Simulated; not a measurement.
# EuGaPt (Pnma): melt, quench and glass, part 3 of 4

What does a liquid and a glass of the formula of EuGaPt (Pnma) look like? Random packing, a short run at 2040 K, a quench and a relaxation.

DFT PBEsol, scalar-relativistic, plane waves, PAW. The steps go on from the part before.

### Step 13. Relaxing the quenched cell, volume free

input.yaml

```yaml
crystal:
  lattice:
    - [7.600165506, 0.0, 0.0]
    - [0.0, 7.600165506, 0.0]
    - [0.0, 0.0, 7.600165506]
  atoms:
    - { symbol: Eu, position: [0.102310011, 0.2934643305, 0.5594032847], spin: 7.26 }
    - { symbol: Eu, position: [0.5120903906, 0.9692851728, 0.6265296459], spin: 7.26 }
    - { symbol: Eu, position: [0.7880369506, 0.5460542198, 0.1832768332], spin: 7.26 }
    - { symbol: Eu, position: [0.5071871106, 0.9610716931, 0.1320428956], spin: 7.26 }
    - { symbol: Eu, position: [0.9180028303, 0.9184964948, 0.8559854141], spin: 7.26 }
    - { symbol: Eu, position: [0.2613213512, 0.5935661554, 0.1345004937], spin: 7.26 }
    - { symbol: Ga, position: [0.7235315092, 0.2443969631, 0.4310772583] }
    - { symbol: Ga, position: [0.4417115162, 0.545507832, 0.6022562305] }
    - { symbol: Ga, position: [0.0385648681, 0.2684484698, 0.9807449863] }
    - { symbol: Ga, position: [0.177123819, 0.9308628587, 0.4208694597] }
    - { symbol: Ga, position: [0.4501402184, 0.30921379, 0.9710948686] }
    - { symbol: Ga, position: [0.7912019601, 0.56478511, 0.5831969112] }
    - { symbol: Pt, position: [0.827079585, 0.864228341, 0.4732944978] }
    - { symbol: Pt, position: [0.9522804164, 0.1035976819, 0.2380416622] }
    - { symbol: Pt, position: [0.7283780586, 0.3108319322, 0.7668763959] }
    - { symbol: Pt, position: [0.2542157152, 0.0517700446, 0.8796857924] }
    - { symbol: Pt, position: [0.4332328156, 0.3390098505, 0.3254460896] }
    - { symbol: Pt, position: [0.5771887787, 0.6433425037, 0.8674727728] }
basis:
  ecutwfc: 420
kpoints:
  mp_grid: { grid: [1, 1, 1] }
hamiltonian:
  xc: pbesol
scf:
  occupations: { method: gaussian, width: 0.05 }
  lower_state_search: "off"
output:
  forces: true
  stress: true
  eigenvalues: true
  populations: true
magnetization:
  spin_polarized: true
relax:
  adjacent_minimum: "off"
  f_tol: 0.05
  max_steps: 45
  cell: { stress_tol: 0.3, fix: [shape] }
```

Run with:

```sh
$ dft run input.yaml --threads 8 --pin off --max-ram 14336MiB --backend cpu --events-out ev --progress --plain --runs-dir out
```

What it wrote, cut to the lines that bear on the results:

```text
Warning: RAYON_NUM_THREADS=8 ignored (pool sized by the plan → 8); use --threads N
Eu: projections on atomic orbitals take those of the free atom [Kr 4d10] 4f7 5s2 5p6 5d0 6s2, of charge +0.00 (hamiltonian.pseudopotentials.projection_atoms); the dataset's partial waves leave at most 1.0e-3 of an orbital's norm unspanned inside its sphere
[...]
Pseudopotentials: kind: paw
Pseudopotential: Eu, paw, valence charge 17, recommended cutoff 420 eV (normal), Eu.paw
[...]
spin-set hold released at iteration 17 (site moments' squared step at or under half its running peak, from the soft ceiling on): the magnetisation degrees of freedom join the quasi-Newton model from the next iteration; the mixer history was flushed
[...]
SCF iter  33: F=—  HF=-148759.312537 eV  |F-HF|=—  |Δ(HF+E_count)|=   5.24e-4  Δρ=9.84e-4 (↑9.84e-4 ↓1.29e-4)  dr2=6.37e-3  dr2_m=9.82e-4  M=41.997 μB ∫|m|=42.665 μB  β_m=0.26  ethr=9.31e-6  ⟨swp⟩=4.0  Hψ=395  notcnv=0  defer=60
```

### Step 14. The output, continued: the quenched cell relaxed, volume free

The log, continued, cut to the lines that bear on the results:

```text
SCF iter  34: F=—  HF=-148759.312369 eV  |F-HF|=—  |Δ(HF+E_count)|=   1.69e-4  Δρ=5.60e-4 (↑5.60e-4 ↓1.00e-4)  dr2=2.19e-3  dr2_m=3.16e-4  M=41.997 μB ∫|m|=42.663 μB  β_m=0.27  ethr=2.21e-6  ⟨swp⟩=2.0  Hψ=346  notcnv=0  defer=60
[...]
relax step  23: F+E_penalty+E_count = -148765.71049391 eV  Δ(F+E_penalty+E_count) = -1.298e-1 eV  max|allowed force component| = 3.857e-1 eV/Å  Δτ_max = 0.2000 Å  P = +0.144 GPa  Ω = 383.362 Å³  energy of the carried Pulay correction = +2.175e-2 eV  fix = [alpha, beta, gamma, b/a, c/a]  [...]
```

### Step 15. More of the same log: the quenched cell relaxed, volume free

The log, continued:

```text
relax step  24: F+E_penalty+E_count = -148765.81971631 eV  Δ(F+E_penalty+E_count) = -1.092e-1 eV  max|allowed force component| = 1.597e-1 eV/Å  Δτ_max = 0.1929 Å  P = +0.235 GPa  Ω = 384.846 Å³  energy of the carried Pulay correction = +2.113e-2 eV  fix = [alpha, beta, gamma, b/a, c/a]  reactions: b/a -1.195, c/a +0.959 GPa; alpha -2.345, beta +0.164, gamma -0.431 GPa/rad  (40 SCF iters, dr2 threshold 1.80e-6 eV, accepted)
relax step  25: F+E_penalty+E_count = -148765.88468492 eV  Δ(F+E_penalty+E_count) = -6.497e-2 eV  max|allowed force component| = 2.416e-1 eV/Å  Δτ_max = 0.2000 Å  P = +0.110 GPa  Ω = 387.905 Å³  energy of the carried Pulay correction = +1.986e-2 eV  fix = [alpha, beta, gamma, b/a, c/a]  reactions: b/a -0.736, c/a +0.695 GPa; alpha -2.113, beta +0.593, gamma -0.977 GPa/rad  (33 SCF iters, dr2 threshold 1.59e-6 eV, accepted)
relax step  26: F+E_penalty+E_count = -148765.88454115 eV  Δ(F+E_penalty+E_count) = +1.438e-4 eV  max|allowed force component| = 4.481e-1 eV/Å  Δτ_max = 0.1540 Å  P = +0.388 GPa  Ω = 388.908 Å³  energy of the carried Pulay correction = +1.945e-2 eV  fix = [alpha, beta, gamma, b/a, c/a]  reactions: b/a -0.694, c/a +0.637 GPa; alpha -1.925, beta +0.674, gamma -1.040 GPa/rad  (22 SCF iters, dr2 threshold 1.80e-6 eV, accepted)
relax step  27: F+E_penalty+E_count = -148765.82694284 eV  Δ(F+E_penalty+E_count) = +5.760e-2 eV  max|allowed force component| = 4.592e-1 eV/Å  Δτ_max = 0.2000 Å  P = -0.290 GPa  Ω = 390.557 Å³  energy of the carried Pulay correction = +1.877e-2 eV  fix = [alpha, beta, gamma, b/a, c/a]  (27 SCF iters, dr2 threshold 1.80e-6 eV, rejected (line search))
relax step  28: F+E_penalty+E_count = -148765.92613161 eV  Δ(F+E_penalty+E_count) = -4.159e-2 eV  max|allowed force component| = 1.232e-1 eV/Å  Δτ_max = 0.0900 Å  P = -0.125 GPa  Ω = 390.502 Å³  energy of the carried Pulay correction = +1.880e-2 eV  fix = [alpha, beta, gamma, b/a, c/a]  reactions: b/a -0.567, c/a +0.630 GPa; alpha -1.940, beta +0.691, gamma -0.790 GPa/rad  (32 SCF iters, accepted)
relax step  29: F+E_penalty+E_count = -148765.91696093 eV  Δ(F+E_penalty+E_count) = +9.171e-3 eV  max|allowed force component| = 1.932e-1 eV/Å  Δτ_max = 0.1000 Å  P = +0.236 GPa  Ω = 388.967 Å³  energy of the carried Pulay correction = +1.943e-2 eV  fix = [alpha, beta, gamma, b/a, c/a]  (21 SCF iters, dr2 threshold 9.48e-7 eV, rejected (line search))
relax step  30: F+E_penalty+E_count = -148765.93431988 eV  Δ(F+E_penalty+E_count) = -8.188e-3 eV  max|allowed force component| = 2.914e-2 eV/Å  Δτ_max = 0.0391 Å  P = +0.003 GPa  Ω = 389.975 Å³  energy of the carried Pulay correction = +1.901e-2 eV  fix = [alpha, beta, gamma, b/a, c/a]  reactions: b/a -0.610, c/a +0.652 GPa; alpha -1.923, beta +0.642, gamma -0.742 GPa/rad  (28 SCF iters, accepted)
relax step  31: F+E_penalty+E_count = -148765.91524571 eV  Δ(F+E_penalty+E_count) = +1.907e-2 eV  max|allowed force component| = 2.891e-2 eV/Å  Δτ_max = 0.0000 Å  P = -0.003 GPa  Ω = 389.975 Å³  fix = [alpha, beta, gamma, b/a, c/a]  reactions: b/a -0.609, c/a +0.651 GPa; alpha -1.923, beta +0.643, gamma -0.742 GPa/rad  stress off target by 2.95e-3 GPa on what of the cell is left free  SCF on the basis re-selected at this cell (its energy is not comparable with the rows above)  (15 SCF iters)
basis re-selected at this cell: Δ(F+E_penalty+E_count) = +1.907e-2 eV, ΔP = -0.006 GPa vs the last step (what re-selecting the basis moved, of the pressure what is left beyond the Pulay correction that the steps carried, after the strain that the cell walked since its last selection, with what the two solves' SCF thresholds leave and, on support functions, any second-order correction that the steps lacked; it is no measure of the basis error at this ecutwfc). The dense FFT grid was sized anew with the basis: this SCF ran on 50×50×50 points, the steps before it on 54×54×54, so part of this shift can come from that change (see relax.cell in the input reference). This SCF's stress stands 2.95e-3 GPa from its target on what of the cell is left free (relax.cell.stress_tol is 3.00e-1 GPa) and its largest allowed force component is 2.89e-2 eV/Å (relax.f_tol is 5.00e-2 eV/Å): within both
SCF converged after 15 iterations
Magnetization: 41.9550 μB (164.9775 up, 123.0225 down)
Absolute magnetization: 42.7434 μB (∫|ρ↑−ρ↓|, with the PAW one-centre terms)
Spin contamination: 0.2973 ħ² per cell (⟨S²⟩ above its minimum at these occupations)
Per-site moments (μB) at R_I (Å): [(6.585168103931976, 1.1710156836801395), (6.639017865436592, 1.201537463414719), (6.612944247819228, 1.1606306318178772), (6.685126188307758, 1.2231464429228776), (6.74217938638956, 1.2197973649233647), (6.747409867122174, 1.2675415421202525), (0.003300066144824771, 1.0374488998845528), (0.003460720981149637, 1.0674522801020792), (0.018189629612450103, 1.0261161404389345), (0.03470217487484917, 1.0280607731943723), (-0.006262585672913384, 1.0392305846013552), (-0.005523799474081752, 1.0330390423719775), (-0.015949373149954774, 1.0330390423719775), (-0.026920368237757956, 1.0261161404389345), (-0.03333450954603765, 1.0407437840874787), (-0.0010332690746418455, 1.030196038179425), (-0.049694715419891906, 1.0280607731943723), (-0.049337063419522736, 1.0392305846013552)]
Free energy (F): -148765.915246 eV
Harris-Foulkes:  -148765.915246 eV  (|F-HF|=1.37e-9)
Internal energy: -148765.910425 eV  (E = F + TS)
E sigma→0 (E₀):  -148765.912835 eV
Entropy (-TS):   -0.004821 eV (-0.268 meV/atom)
Fermi energy:    14.054922 eV
--- Per-component energies (eV) ---
  E_band       = -1394.152974
  E_kinetic    = 6676.994652
  E_local      = -35380.982350  (includes V_loc(G=0)·N_el)
  E_nonlocal   = 6568.692140
  E_hartree    = 14828.708617
  E_xc         = -3056.003292
  E_vxc        = -3411.650183  (∫ρ·V_xc dr)
  E_paw        = -105281.060935  (= ΣΔE_a)
  E_vpaw       = -5504.630062  (= ΣTr[D̂ρ^β])
  E_aug_tail   = 0.000435  (compensation charges beyond the density's cutoff)
  E_ewald      = -33132.680432
  E_core_change = 10.420741  (= ΣΔE_core)
  E_smearing   = -0.004821  (= −TS)
  E_closure    = 0.000000  (closes the sum)
  Σ components = -148765.915246   (vs F -148765.915246, Δ=0.00e0)
--- Forces (eV/Å), atoms counted from 1 ---
  atom   1  Eu     0.01326858    -0.00727670    -0.02043141
  atom   2  Eu     0.00435677     0.00855118    -0.02890828
  atom   3  Eu     0.00259713    -0.00399059     0.02772052
  atom   4  Eu     0.00294373     0.00237037     0.01653321
  atom   5  Eu    -0.00754726     0.02023086    -0.01222329
  atom   6  Eu     0.00422858    -0.00940561     0.00272267
  atom   7  Ga     0.00129694    -0.01272401    -0.00447011
  atom   8  Ga     0.00619163    -0.00413040     0.01236765
  atom   9  Ga     0.00522847    -0.00739469    -0.00926986
  atom  10  Ga    -0.00195672     0.01432295     0.01979731
  atom  11  Ga    -0.00998981     0.00619935    -0.00113048
  atom  12  Ga    -0.01667897     0.00078919     0.00462784
  atom  13  Pt    -0.00936727    -0.00333372    -0.00886801
  atom  14  Pt     0.00362795     0.00425182    -0.00210665
  atom  15  Pt     0.00505563     0.00233881     0.00340636
  atom  16  Pt    -0.00015310     0.01051538     0.00173205
  atom  17  Pt    -0.01474159    -0.01308970    -0.00125812
  atom  18  Pt     0.01163596    -0.00823076    -0.00024407
  max |Σ_I F_I| component: 6.28e-6 eV/Å
--- Stress (GPa, compression-positive) ---
       -0.044655       0.741594      -0.643000
        0.741594      -0.612398       1.922943
       -0.643000       1.922943       0.648192
  P = ⅓ Tr σ = -0.0030 GPa (-0.030 kbar)
--- Band table (eV) ---
  k-point 0 ↑: bands = ["-84.4079", "-84.3718", "-84.3414", "-84.2060", "-84.1842", "-84.1008", "-38.7471", "-38.6359", "-38.6012", "-38.5711", "-38.5595", "-38.5498", "-38.5221", "-38.5049", "-38.4705", "-38.4677", "-38.4237", "-38.4189", "-38.3924", "-38.3665", "-38.3655", "-38.3183", "-38.2535", "-38.1713", "-27.1669", "-27.1387", "-27.1165", "-27.0794", "-27.0596", "-27.0451", "-6.2009", "-6.1870", "-6.1200", "-6.1129", "-6.1014", "-6.0409", "-6.0206", "-5.9583", "-5.9446", "-5.9207", "-5.9089", "-5.8511", "-5.7534", "-5.7171", "-5.7090", "-5.7032", "-5.6762", "-5.6705", "-0.7409", "-0.7293", "-0.7020", "-0.6870", "-0.6716", "-0.6400", "-0.6290", "-0.6259", "-0.6115", "-0.6065", "-0.5907", "-0.5869", "-0.5667", "-0.5658", "-0.5616", "-0.5544", "-0.5536", "-0.5399", "-0.5319", "-0.5248", "-0.5064", "-0.4988", "-0.4880", "-0.4638", "-0.4417", "-0.4385", "-0.4215", "-0.3732", "-0.3579", "-0.3466", "4.6335", "6.1118", "6.7763", "7.2472", "7.8561", "8.1360", "9.1102", "9.3376", "9.4515", "9.5835", "9.7229", "9.7817", "9.9461", "9.9631", "10.0892", "10.1879", "10.2694", "10.3000", "10.3610", "10.4171", "10.4456", "10.5577", "10.6041", "10.6815", "10.7511", "10.8382", "10.8928", "10.9228", "10.9705", "11.0114", "11.0344", "11.1133", "11.3384", "11.3597", "11.4278", "11.4960", "11.7129", "11.7593", "11.8554", "12.1898", "12.2998", "12.4357", "12.5825", "12.7988", "13.1559", "13.4097", "13.5050", "13.5586", "13.5990", "13.6210", "13.6324", "13.6429", "13.6488", "13.6618", "13.6726", "13.6860", "13.6927", "13.7023", "13.7024", "13.7076", "13.7169", "13.7274", "13.7438", "13.7492", "13.7533", "13.7590", "13.7775", "13.7850", "13.7923", "13.8062", "13.8195", "13.8285", "13.8430", "13.8499", "13.8595", "13.8656", "13.8732", "13.8791", "13.8856", "13.8998", "13.9018", "13.9066", "13.9131", "13.9202", "13.9399", "13.9542", "13.9856", "14.1453", "14.3900", "14.4778", "14.5894", "14.6460", "14.9094", "14.9355", "15.4665", "15.5626", "15.7860", "15.9303", "16.0862", "16.4058", "16.5329", "16.6268", "16.7154", "16.8819", "16.9846", "17.1014", "17.2925", "17.4116", "17.6894", "17.8417", "17.8861", "18.0042", "18.0759", "18.3684", "18.4771", "18.9583", "18.9972", "19.3834", "19.7614", "19.8946", "20.0710"]
[... 1 line left out ...]
--- Relaxed structure (30 steps of the walk, 28 accepted, 1 SCFs on fresh bases) ---
  F+E_penalty+E_count = -148765.91524571 eV   max|allowed force component| = 2.891e-2 eV/Å   (the final SCF, on the basis selected at the relaxed cell)
  cell:  # Å, volume = 389.9751 Å³
    - [7.305987992801012, -2.3378204572298735e-112, 6.442937063766024e-113]
    - [-2.3378204572298735e-112, 7.305987992801012, 1.713540725535415e-111]
    - [6.442937063766024e-113, 1.713540725535415e-111, 7.305987992801012]
  atoms:
    - { symbol: Eu, position: [0.0809925611347932, 0.4595897221330209, 0.6356711537913866] }
    - { symbol: Eu, position: [0.5889082222931923, 0.969346350109314, 0.6410945445618016] }
    - { symbol: Eu, position: [0.6172605205418842, 0.4969065360474596, 0.134512047025687] }
    - { symbol: Eu, position: [0.6993426736149623, 1.0062913700442322, 0.16079115932023286] }
    - { symbol: Eu, position: [1.0728967012554282, 0.9494506759600843, 0.6414885435984587] }
    - { symbol: Eu, position: [0.11551285970265542, 0.5963860950617994, 0.15982661107293952] }
    - { symbol: Ga, position: [0.7216282436540542, 0.3173166477439667, 0.4803256323605774] }
    - { symbol: Ga, position: [0.42238670674126716, 0.628467823733982, 0.47360753555443097] }
    - { symbol: Ga, position: [0.07941114353732623, 0.184982365541988, 0.9975683979765083] }
    - { symbol: Ga, position: [0.2911102518356119, 0.9761129132692229, 0.2967401495622417] }
    - { symbol: Ga, position: [0.41275396049142216, 0.28259005184306285, 0.8395699219408289] }
    - { symbol: Ga, position: [0.7163621507259192, 0.5961470307656934, 0.7607694700770733] }
    - { symbol: Pt, position: [0.7819772042565359, 0.6749029185697805, 0.4336771090751948] }
    - { symbol: Pt, position: [1.011815806472374, 0.20163724953387005, 0.33085684122373177] }
    - { symbol: Pt, position: [0.781097683349037, 0.25703161209192404, 0.8392193385876126] }
    - { symbol: Pt, position: [0.3309249734532709, -0.044907993596142816, 0.9578827844248249] }
    - { symbol: Pt, position: [0.38494844248931603, 0.2805613065933287, 0.4186954098734292] }
    - { symbol: Pt, position: [0.37426779925095205, 0.6251207684534156, 0.829498842473042] }
--- Löwdin populations: 18 sites ---
  site symbol       q [e]    m [muB]
     0     Eu     17.1120     6.9106
     1     Eu     17.0847     6.9321
     2     Eu     17.0383     6.9170
     3     Eu     16.8815     6.9458
     4     Eu     16.7803     7.0973
     5     Eu     16.8632     6.9958
     6     Ga     13.2753     0.0263
     7     Ga     13.1622     0.0239
     8     Ga     13.2204     0.1053
     9     Ga     13.2544     0.1570
    10     Ga     13.2202     0.0073
    11     Ga     13.2661    -0.0099
    12     Pt     17.7345    -0.0157
    13     Pt     17.6958    -0.0427
    14     Pt     17.6790    -0.0424
    15     Pt     17.7320     0.0029
    16     Pt     17.7125    -0.0638
    17     Pt     17.7203    -0.0636
  spilling = 0.001970 (of n_electrons = 288.000000)
```

It took 3.4 min on 8 threads of Arm Neoverse V2, shared host; peak memory 1 GiB.

Step by step, one in 2:

```csv
step,energy from step 1 (eV/cell),largest force component (eV/Å),pressure (GPa),volume (Å³)
1,0.0000,1.3122,-2.73,439.00
3,-2.3711,0.8582,0.37,401.43
5,-3.4594,0.5278,-0.04,394.27
7,-3.9708,0.2170,0.25,391.86
9,-4.2337,0.3370,-0.04,396.03
11,-4.5017,0.2933,-0.21,397.20
13,-4.7257,0.2416,0.15,392.47
15,-4.9346,0.2986,0.08,388.05
17,-5.2727,0.5660,-0.16,385.38
19,-5.8224,0.3046,0.08,382.39
21,-6.1317,0.4412,0.00,382.69
23,-6.3981,0.3857,0.14,383.36
25,-6.5723,0.2416,0.11,387.90
27x,-6.5146,0.4592,-0.29,390.56
29x,-6.6046,0.1932,0.24,388.97
31,-6.6029,0.0289,0.00,389.98
```

Step 1 is the start. Step 31 repeats the geometry before on a plane-wave basis chosen anew for that cell, so the energy can jump there without any move; the table keeps such jumps. 2 steps were tried and not accepted (27, 29; marked x where the table lists them).

| input's cell | before | after | change |
| --- | --- | --- | --- |
| a (Å) | 7.600 | 7.306 | -3.9 % |
| b (Å) | 7.600 | 7.306 | -3.9 % |
| c (Å) | 7.600 | 7.306 | -3.9 % |
| volume (Å³/atom) | 24.39 | 21.67 | -11.2 % |

Largest move: Eu5, 1.95 Å, apart from the change of the cell.

(Continued in part 4 of 4.)
